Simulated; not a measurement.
**ZnS: from the listed structure to its properties**

The task, for ZnS: relax cell and atoms, see whether it has a gap, which orbitals make up the states near it and how charge is shared and compare with the cell as listed.

Program: an electronic-structure code. Level of theory: DFT PBE, scalar-relativistic, plane waves, PAW. These are calculated values, not measurements.

**1. The starting structure**

It takes space group R3m (No. 160, trigonal). Conventional cell: a = 3.830 Å, b = 3.830 Å, c = 46.880 Å, α = 90.00°, β = 90.00°, γ = 120.00°. Around Zn (site symmetry 3m) lie 4 S at 2.34 to 2.35 Å. Around S (site symmetry 3m) lie 4 Zn at 2.34 to 2.35 Å. Only part of the 10 independent sites is listed.

Structure file:

```
Zn S
1.0
     1.91500    1.10563   15.62666
    -1.91500    1.10563   15.62666
     0.00000   -2.21125   15.62666
Zn S
5 5
Direct
  0.00000 0.00000 0.00000
  0.73334 0.73334 0.73334
  0.46666 0.46666 0.46666
  0.86667 0.86667 0.86667
  0.60000 0.60000 0.60000
  0.05000 0.05000 0.05000
  0.78334 0.78334 0.78334
  0.51666 0.51666 0.51666
  0.91667 0.91667 0.91667
  0.65000 0.65000 0.65000
```

The structure comes from the Crystallography Open Database.

**2. A first look at the start**

The input, input.yaml:

```yaml
crystal:
  lattice:
    - [1.915, 1.1056257655, 15.6266633333]
    - [-1.915, 1.1056257655, 15.6266633333]
    - [0.0, -2.211251531, 15.6266633333]
  atoms:
    - { symbol: Zn, position: [0.0, 0.0, 0.0] }
    - { symbol: Zn, position: [0.7333366667, 0.7333366667, 0.7333366667] }
    - { symbol: Zn, position: [0.4666633333, 0.4666633333, 0.4666633333] }
    - { symbol: Zn, position: [0.8666666667, 0.8666666667, 0.8666666667] }
    - { symbol: Zn, position: [0.6000033333, 0.6000033333, 0.6000033333] }
    - { symbol: S, position: [0.05, 0.05, 0.05] }
    - { symbol: S, position: [0.7833366667, 0.7833366667, 0.7833366667] }
    - { symbol: S, position: [0.5166633333, 0.5166633333, 0.5166633333] }
    - { symbol: S, position: [0.9166666667, 0.9166666667, 0.9166666667] }
    - { symbol: S, position: [0.6500033333, 0.6500033333, 0.6500033333] }
basis:
  ecutwfc: 420
kpoints:
  mp_grid: { grid: [6, 6, 6] }
hamiltonian:
  xc: pbe
scf:
  occupations: { method: gaussian, width: 0.1 }
output:
  forces: true
  stress: true
  eigenvalues: true
```

Command:

```bash
$ dft run input.yaml --threads 2 --pin off --max-ram 5120MiB --backend cpu --events-out ev --progress --plain --runs-dir out
```

Log, cut to the lines that bear on the results:

```text
[...]
SCF converged after 7 iterations
Free energy (F): -21113.629500 eV
[...]
E sigma→0 (E₀):  -21113.629500 eV
Fermi energy:    6.790035 eV
[...]
--- Forces (eV/Å), atoms counted from 1 ---
  atom   1  Zn     0.00000000     0.00000000    -0.00592219
  atom   2  Zn    -0.00000000    -0.00000000    -0.00272491
  atom   3  Zn    -0.00000000    -0.00000000    -0.01517490
  atom   4  Zn     0.00000000     0.00000000    -0.00697071
  atom   5  Zn    -0.00000000    -0.00000000    -0.00758691
  atom   6  S      0.00000000     0.00000000     0.03459931
  atom   7  S      0.00000000     0.00000000    -0.02023298
  atom   8  S     -0.00000000    -0.00000000     0.01114675
[...]
--- Stress (GPa, compression-positive) ---
        1.045787       0.000000       0.000000
        0.000000       1.045787       0.000000
        0.000000       0.000000       1.487455
  P = ⅓ Tr σ = 1.1930 GPa (11.930 kbar)
--- Band table (eV; the first three rows and the last of 32) ---
[...]
```

Run time: 39 s. Hardware: 2 threads of Intel Xeon at 2.50GHz (Skylake/Cascade Lake), shared host; peak memory 0.58 GiB.

From the probe: pressure 1.2 GPa, largest force 0.03 eV/Å, gap on this mesh 2.15 eV. The gap decides the next run's mesh: 12×12×12 points and a smearing of 0.02 eV.

(Continued in part 2 of 3.)
